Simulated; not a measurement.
# Sb: single points about a listed cell, part 2 of 2

A set of self-consistent runs on Sb under further strains and shifts, swapped elements, to map its energy surface near the listed cell.

DFT PBE, scalar-relativistic, plane waves, PAW.

## Step 6: Changed: occupations.method tetrahedron, width left out

input.yaml

```yaml
crystal:
  lattice:
    - [-2.1049965094, 2.1049965094, 2.1049965094]
    - [1.9552892385, -1.9552892385, 1.8055819676]
    - [1.9552892385, 1.8055819676, -1.9552892385]
  atoms:
    - { symbol: Sb, position: [0.0, 0.0, 0.0] }
basis:
  ecutwfc: 420
kpoints:
  mp_grid: { grid: [15, 15, 15] }
hamiltonian:
  xc: pbe
scf:
  occupations: { method: tetrahedron }
output:
  forces: true
  eigenvalues: true
  stress: true
```

Command:

```console
$ dft run input.yaml --threads 1 --pin off --max-ram 1331MiB --backend cpu --events-out ev --progress --plain --runs-dir out
```

The log of the run:

```text
Warning: output.forces, output.stress, relax.cell or npt_langevin: where a Kohn–Sham band that disperses or a degenerate level is filled in part under the method tetrahedron, the forces or the stress that this run publishes need not agree with its energy (scf.occupations.method in the input reference, under Limitations); prefer a smearing scheme for the forces or the stress
Warning: RAYON_NUM_THREADS=1 ignored (pool sized by the plan → 1); use --threads N
Engine: dft, x86_64-unknown-linux-gnu
Pseudopotentials: kind: paw
Pseudopotential: Sb, paw, valence charge 15, recommended cutoff 420 eV (normal), Sb.paw
Functional definition: PBE
  parameter kappa = 0.804
  parameter beta = 0.06672455060314922
  exchange = pbe_x(kappa = kappa, mu = beta*pi^2/3)
  correlation = pbe_c(beta = beta)
Crystal: 1 atoms, lattice volume = 29.773 Å³
Basis set: ecut = 420 eV, 599 PW (Γ), exchange–correlation on 50×48×48 points (8 copies of the dense FFT grid, shifted against one another)
Bands: 12, of which v1, the nominal top of the filled ones, is band 8 counted from 1 (7 counted from 0)
Symmetry: 12 space group operations
Space group: R-3m (ITA 166), of the structure as read, at distance tolerance 3.1e-5 Å
k-points: 344 of 3375
Non-local potential: Sb, projectors of the file, l = 0: 2, l = 1: 2, l = 2: 2, l = 3: 2
PAW form: soft (Blöchl's): semilocal exchange-correlation on the pseudo side does not see the compensation charge
PAW one-centre angular grid: Sb, 590 points (default); XC on 64 Gauss nodes
Initial density: superposition of atomic densities (neutral atoms: chi_scale 0, normalization atom), corrected by the library's trained network
Initial wavefunctions: pseudopotential atomic-orbital guess
Functional: x = pbe(κ = 0.804, μ = 0.2195149727645171), c = pbe(β = 0.06672455060314922)
SCF iter   1: F=—  HF=-6484.206380 eV  |F-HF|=—  |Δ(HF+E_count)|=         —  Δρ=6.81e-4  dr2=7.94e-5  ethr=1.77e-3  ⟨swp⟩=5.8  Hψ=25240  notcnv=0
preconditioner: auto → Kerker (q_TF=auto, 2.434 Å⁻¹)  [metal: no gap  n_scr=12 (ndim 8)  ℏωp=15.2 eV  f_vac=0.000]
SCF iter   2: F=—  HF=-6484.205737 eV  |F-HF|=—  |Δ(HF+E_count)|=   6.44e-4  Δρ=4.44e-4  dr2=4.60e-5  ethr=5.29e-7  ⟨swp⟩=3.0  Hψ=12848  notcnv=0  defer=79
SCF iter   3: F=—  HF=-6484.205766 eV  |F-HF|=—  |Δ(HF+E_count)|=   2.93e-5  Δρ=2.53e-4  dr2=1.73e-5  ethr=3.07e-7  ⟨swp⟩=2.6  Hψ=5982  notcnv=0  defer=79
SCF iter   4: F=—  HF=-6484.205778 eV  |F-HF|=—  |Δ(HF+E_count)|=   1.25e-5  Δρ=3.61e-5  dr2=3.00e-7  ethr=1.15e-7  ⟨swp⟩=2.5  Hψ=6592  notcnv=0  defer=79
SCF iter   5: F=-6484.205779 eV  HF=-6484.205779 eV  |F-HF|=3.84e-9  |Δ(HF+E_count)|=   3.23e-7  Δρ=8.81e-6  dr2=2.19e-8  ethr=6.67e-10  ⟨swp⟩=5.2  Hψ=13858  notcnv=0
SCF 1 converged in 5 iterations: F = -6484.205779 eV  dr2 = 2.19e-8
SCF converged after 5 iterations
Stability not checked: this state was not tested for a lower state beside it, because cold or Methfessel-Paxton smearing, or corrected tetrahedra, fill the levels in a way that the test cannot read (fill_not_monotonic; see scf.lower_state_search)
Free energy (F): -6484.205779 eV
Harris-Foulkes:  -6484.205779 eV  (|F-HF|=3.84e-9)
Internal energy: -6484.205782 eV  (E = F + TS)
E sigma→0 (E₀):  -6484.205779 eV
Entropy (-TS):   0.000004 eV (0.004 meV/atom)
Fermi energy:    10.020922 eV
--- Per-component energies (eV) ---
  E_band       = -166.183073
  E_kinetic    = 205.230327
  E_local      = -1517.519808  (includes V_loc(G=0)·N_el)
  E_nonlocal   = 361.259920
  E_hartree    = 686.451165
  E_xc         = -137.833084
  E_vxc        = -95.395984  (∫ρ·V_xc dr)
  E_paw        = -4574.341621  (= ΣΔE_a)
  E_vpaw       = -492.665404  (= ΣTr[D̂ρ^β])
  E_aug_tail   = -0.000001  (compensation charges beyond the density's cutoff)
  E_ewald      = -1507.452681
  E_smearing   = 0.000004  (= −TS)
  E_closure    = 0.000000  (closes the sum)
  Σ components = -6484.205779   (vs F -6484.205779, Δ=0.00e0)
--- Forces (eV/Å), atoms counted from 1 ---
  atom   1  Sb    -0.00000000     0.00000000     0.00000000
  max |Σ_I F_I| component: 6.57e-32 eV/Å
--- Stress (GPa, compression-positive) ---
       -3.832430       0.185714       0.185714
        0.185714      -3.832430      -0.185714
        0.185714      -0.185714      -3.832430
  P = ⅓ Tr σ = -3.8324 GPa (-38.324 kbar)
--- Band table (eV; the first three rows and the last of 344) ---
  k-point 0: bands = ["-19.1829", "-19.1829", "-19.1414", "-19.1139", "-19.1139", "-2.0842", "13.8723", "15.0607", "15.0607", "19.9177", "19.9177", "19.9749"]
  k-point 1: bands = ["-19.1818", "-19.1782", "-19.1415", "-19.1151", "-19.1143", "-1.9923", "13.6956", "14.4724", "14.9086", "19.6862", "19.9810", "20.3467"]
  k-point 2: bands = ["-19.1789", "-19.1649", "-19.1417", "-19.1185", "-19.1157", "-1.7176", "13.0939", "13.1661", "14.6720", "18.4260", "19.8118", "20.6489"]
  k-point 343: bands = ["-19.1725", "-19.1600", "-19.1178", "-19.1154", "-19.1154", "0.0678", "7.9754", "10.0141", "10.7485", "21.5113", "21.5875", "24.1417"]
```

It took 10 s on 1 thread of an x86-64 CPU, shared host; peak memory 0.41 GiB.

| run | ending | energy change | pressure (GPa) | gap (eV) | force (eV/Å) | cycles | time |
| --- | --- | --- | --- | --- | --- | --- | --- |
| step 5 | converged | 0 | -3.9 | 0.00 | 0.00 | 6 | 12 s |
| variant | converged | +1.1 meV/atom (σ→0) | -3.8 | 0.00 | 0.00 | 5 | 10 s |

Changing the smearing moves the energy by +1.1 meV/atom (σ→0 values). Cost: 5 SCF cycles against 6.

## Step 7: Results

This closing draws on all 2 parts.

```
step                                        case  energy (meV/atom)  pressure (GPa)  largest force (eV/Å)  gap on the mesh (eV)
   2              a distortion of lower symmetry               +0.0            -4.3                  0.00                  0.00
   4  one element swapped, cell strained: Sb → N                n/a           -18.4                  0.00                  0.00
   5                  a change within a subgroup              +1.2*            -3.9                  0.00                  0.00
```

Energies are counted from step 2, with the smearing taken to zero; a star marks another k mesh, which can shift energies by itself, so starred rows don't rank against the others. Other atoms or functionals have another zero of energy (n/a). A gap of 0.00 means none on the mesh at this level.

The distorted cells of the listed formula and level show no gap on the mesh. Spin-orbit coupling is left out for Sb. 
